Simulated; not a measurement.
**CuPd: response to strain**

Aim: deform CuPd (zz strain of -2 %) and compute stress, forces and field gradients with LAPW, PAW and all-electron datasets made for the crystal.

Method: DFT PBEsol, scalar-relativistic.

### Step 1. The system as given

It takes space group Pm-3m (No. 221, cubic). The conventional cell has a = 2.988 Å, b = 2.988 Å, c = 2.988 Å, α = 90.00°, β = 90.00°, γ = 90.00°. Cu (site symmetry m-3m) has 8 Pd at 2.59 Å as nearest neighbours. Pd (site symmetry m-3m) has 8 Cu at 2.59 Å as nearest neighbours.

As a file:

```
CELL_PARAMETERS angstrom
2.98800 0.00000 0.00000
0.00000 2.98800 0.00000
0.00000 0.00000 2.98800
ATOMIC_POSITIONS crystal
Cu 0.00000 0.00000 0.00000
Pd 0.50000 0.50000 0.50000
```

Atoms are numbered in the order of the input: Cu1, Pd2.

### Step 2. The deformed structure

Space group Pm-3m before, P4/mmm after.

### Step 3. All-electron LAPW

input.yaml reads:

```yaml
crystal:
  lattice:
    - [2.988, 0.0, 0.0]
    - [0.0, 2.988, 0.0]
    - [0.0, 0.0, 2.92824]
  atoms:
    - { symbol: Cu, position: [0.0, 0.0, 0.0] }
    - { symbol: Pd, position: [0.5, 0.5, 0.5] }
kpoints:
  mp_grid: { grid: [14, 14, 14] }
  band_path:
    path:
      - [0.0, 0.0, 0.0]
      - [0.0, 0.5, 0.0]
      - [0.5, 0.5, 0.0]
      - [0.0, 0.0, 0.0]
      - [0.0, 0.0, 0.5]
      - [0.0, 0.5, 0.5]
      - [0.5, 0.5, 0.5]
      - [0.0, 0.0, 0.5]
      - [0.0, 0.5, 0.0]
    npoints: 5
scf:
  occupations: { method: fermi_dirac, width: 0.05 }
hamiltonian:
  xc: pbesol
  pseudopotentials: { kind: all_electron, lapw: { basis_error: 0.00025 } }
output:
  forces: true
  stress: true
  eigenvalues: true
```

The run is started by

```sh
$ dft run input.yaml --threads 1 --pin off --max-ram 3072MiB --backend cpu --events-out ev --progress --plain --runs-dir out
```

Output (excerpt; [...] marks lines left out):

```text
LAPW: plane waves up to 9.528 Å⁻¹, error target 2.5e-4 eV per atom; small_component_spin mean_spin; Cu in spheres of 1.270 Å, 19 of its electrons in bands, Dirac shells []; Pd in spheres of 1.301 Å, 28 of its electrons in bands, Dirac shells []
[...]
Pseudopotentials: kind: all_electron
Pseudopotential: Cu, LAPW, valence charge 19, Koelling and Harmon's equation, gaussian nucleus
Pseudopotential: Pd, LAPW, valence charge 28, Koelling and Harmon's equation, gaussian nucleus
Functional definition: PBEsol
[...]
Crystal: 2 atoms, lattice volume = 26.144 Å³
Basis set: ecut = 345.8989299606415 eV, 381 PW (Γ), exchange–correlation at level 2
Bands: 29, of which v1, the nominal top of the filled ones, is band 24 counted from 1 (23 counted from 0)
Symmetry: 16 space group operations
Space group: P4/mmm (ITA 123), of the structure as read, at distance tolerance 3.0e-5 Å
k-points: 288 of 2744
[...]
SCF iter   1: F=—  HF=-182240.679601 eV  |F-HF|=—  |Δ(HF+E_count)|=         —  Δρ=7.57e-2  dr2=1.48e0  ethr=3.16e-3  ⟨swp⟩=2.0  Hψ=54858  notcnv=0
[...]
the basis was enlarged: its passes take 211.6 KiB over the memory plan, 1 of 1 planned eigensolver slots
[...]
SCF iter  11: F=-182238.614449 eV  HF=-182238.614449 eV  |F-HF|=1.69e-8  |Δ(HF+E_count)|=   1.27e-7  Δρ=7.68e-6  dr2=1.42e-8  ethr=9.58e-10  ⟨swp⟩=2.0  Hψ=23714  notcnv=0
[...]
NSCF: frozen V_eff on 41 k-points
SCF converged after 11 iterations
Free energy (F): -182238.614449 eV
[...]
E sigma→0 (E₀):  -182238.607875 eV
Entropy (-TS):   -0.013149 eV (-6.574 meV/atom)
Fermi energy:    19.159309 eV
[...]
--- Forces (eV/Å), atoms counted from 1 ---
  atom   1  Cu     0.00000000     0.00000000     0.00000000
  atom   2  Pd     0.00000000    -0.00000000     0.00000000
[...]
--- Stress (GPa, compression-positive) ---
       -1.414684       0.000000       0.000000
        0.000000      -1.414684       0.000000
        0.000000       0.000000      -0.652486
  P = ⅓ Tr σ = -1.1606 GPa (-11.606 kbar)
--- Band table (eV; the first three rows and the last of 288) ---
[...]
```

Wall time 70 s (1 thread of Intel Xeon 6975P-C (Granite Rapids), shared host); peak memory 1.2 GiB.

Result: pressure -1.16 GPa; no gap.

### Step 4. PAW on the default files

input.yaml reads:

```yaml
crystal:
  lattice:
    - [2.988, 0.0, 0.0]
    - [0.0, 2.988, 0.0]
    - [0.0, 0.0, 2.92824]
  atoms:
    - { symbol: Cu, position: [0.0, 0.0, 0.0] }
    - { symbol: Pd, position: [0.5, 0.5, 0.5] }
kpoints:
  mp_grid: { grid: [14, 14, 14] }
scf:
  occupations: { method: fermi_dirac, width: 0.05 }
hamiltonian:
  xc: pbesol
  pseudopotentials: { kind: paw }
output:
  forces: true
  stress: true
  eigenvalues: true
  efg: { contact_densities: true }
```

The run is started by

```sh
$ dft run input.yaml --threads 1 --pin off --max-ram 3072MiB --backend cpu --events-out ev --progress --plain --runs-dir out
```

Output (excerpt; [...] marks lines left out):

```text
Pd: output.efg is read without spin–orbit coupling, which moves field gradients at and beside such atoms by some per cent and up to a factor of two; PAW files take it under magnetization.noncollinear and magnetization.spin_orbit
[...]
Pseudopotentials: kind: paw
Pseudopotential: Cu, paw, valence charge 19, recommended cutoff 420 eV (normal)
Pseudopotential: Pd, paw, valence charge 18, recommended cutoff 420 eV (normal)
[... 1 set-up line as earlier in the session ...]
[...]
Crystal: 2 atoms, lattice volume = 26.144 Å³
Basis set: ecut = 420 eV, 485 PW (Γ), exchange–correlation on 40×40×40 points (8 copies of the dense FFT grid, shifted against one another)
Bands: 23, of which v1, the nominal top of the filled ones, is band 19 counted from 1 (18 counted from 0)
[... 2 set-up lines as earlier in the session ...]
k-points: 288 of 2744
[...]
Free energy (F): -13495.642426 eV
[...]
E sigma→0 (E₀):  -13495.635865 eV
Entropy (-TS):   -0.013123 eV (-6.562 meV/atom)
Fermi energy:    18.279263 eV
[...]
--- Forces (eV/Å), atoms counted from 1 ---
  atom   1  Cu    -0.00000000    -0.00000000     0.00000000
  atom   2  Pd     0.00000000     0.00000000     0.00000000
[...]
--- Stress (GPa, compression-positive) ---
       -1.385408       0.000000       0.000000
        0.000000      -1.385408       0.000000
        0.000000       0.000000      -0.627015
  P = ⅓ Tr σ = -1.1326 GPa (-11.326 kbar)
--- PAW observables at the nuclei: V_zz in 10²¹ V/m², potentials from the cell's mean, atoms counted from 1 ---
  atom   1  Cu V_zz =    +0.052680   η = 0.0000   by run symmetry: allowed
            electrostatic potential = -3764.962420 V   contact ρ = 147255.591817 e/Å³
  atom   2  Pd V_zz =    -0.470798   η = 0.0000   by run symmetry: allowed
            electrostatic potential = -7253.593395 V   contact ρ = 864343.908401 e/Å³
--- Band table (eV; the first three rows and the last of 288) ---
[... band rows left out ...]
[...]
```

Wall time 6.9 s (1 thread of Intel Xeon 6975P-C (Granite Rapids), shared host); peak memory 0.51 GiB.

Read from it: pressure -1.13 GPa; no gap; Vzz Cu1 0.05 (η = 0.00), Pd2 -0.47 (η = 0.00) (10²¹ V/m²).

### Step 5. All-electron PAW on datasets made for the crystal

input.yaml: that of step 4 with these lines changed.

```diff
@@ -14,3 +14,3 @@
   xc: pbesol
-  pseudopotentials: { kind: paw }
+  pseudopotentials: { kind: all_electron, datasets: crystal }
 output:
```

The run is started by

```sh
$ dft run input.yaml --threads 1 --pin off --max-ram 3072MiB --backend cpu --events-out ev --progress --plain --runs-dir out
```

Output (excerpt; [...] marks lines left out):

```text
[...]
Pd: output.efg is read without spin–orbit coupling, which moves field gradients at and beside such atoms by some per cent and up to a factor of two; PAW files take it under magnetization.noncollinear and magnetization.spin_orbit
[...]
[... 1 set-up line as earlier in the session ...]
Pseudopotential: Cu, paw, valence charge 19, recommended cutoff 300 eV (normal), Koelling and Harmon's equation, gaussian nucleus
Pseudopotential: Pd, paw, valence charge 18, recommended cutoff 300 eV (normal), Koelling and Harmon's equation, gaussian nucleus
[... 1 set-up line as earlier in the session ...]
[...]
Crystal: 2 atoms, lattice volume = 26.144 Å³
Basis set: ecut = 300 eV, 305 PW (Γ), exchange–correlation on 36×36×36 points (8 copies of the dense FFT grid, shifted against one another)
Bands: 15, of which v1, the nominal top of the filled ones, is band 11 counted from 1 (10 counted from 0)
[...]
  atom   1  Cu    -0.00000000    -0.00000000     0.00000000
  atom   2  Pd     0.00000000     0.00000000     0.00000000
[...]
--- Stress (GPa, compression-positive) ---
       -1.412899       0.000000       0.000000
        0.000000      -1.412899       0.000000
        0.000000       0.000000      -0.651100
  P = ⅓ Tr σ = -1.1590 GPa (-11.590 kbar)
  It holds what live shells' own plane waves past their cutoff add
--- PAW observables at the nuclei: V_zz in 10²¹ V/m², potentials from the cell's mean, atoms counted from 1 ---
  atom   1  Cu V_zz =    +0.055807   η = 0.0000   by run symmetry: allowed
            electrostatic potential = -3763.470825 V   contact ρ = 147325.978127 e/Å³
  atom   2  Pd V_zz =    -0.468122   η = 0.0000   by run symmetry: allowed
            electrostatic potential = -7251.766040 V   contact ρ = 864345.612779 e/Å³
--- Band table (eV; the first three rows and the last of 288) ---
  k-point 0: bands = ["11.1745", "14.4887", "14.5012", "16.5968", "16.7060", "16.7060", "17.9856", "18.1008", "19.0419", "19.0419", "19.0596", "27.8950", "27.8950"]
[...]
```

Run time: 27 s. Hardware: 1 thread of Intel Xeon 6975P-C (Granite Rapids), shared host; peak memory 0.9 GiB.

This run gives: pressure -1.16 GPa; no gap; Vzz Cu1 0.06 (η = 0.00), Pd2 -0.47 (η = 0.00) (10²¹ V/m²).

### Step 6. Side by side

Stress (GPa, compression positive):

```
          method     xx     yy     zz    yz    xz    xy
            LAPW  -1.41  -1.41  -0.65  0.00  0.00  0.00
             PAW  -1.39  -1.39  -0.63  0.00  0.00  0.00
crystal datasets  -1.41  -1.41  -0.65  0.00  0.00  0.00
```

```
          method  pressure (GPa)  Vzz Cu1 (10²¹ V/m²)  Vzz Pd2 (10²¹ V/m²)  SCF cycles, all passes
            LAPW           -1.16                    –                    –                      11
             PAW           -1.13                 0.05                -0.47                       6
crystal datasets           -1.16                 0.06                -0.47                      10
```

### Step 7. What came out

| quantity | value |
| --- | --- |
| pressure | LAPW -1.16, PAW -1.13, crystal datasets -1.16 GPa |
| largest shear or deviatoric stress (LAPW) | 0.51 GPa |

In words: The largest part of the stress beyond the pressure is 0.51 GPa in size, in the zz component; the atoms are carried along and not relaxed. No run of the undeformed cell stands beside it, so the pressure holds what the given cell had before the change. PAW: stress within 0.03 GPa of LAPW. Crystal datasets: stress within 0.01 GPa of LAPW.
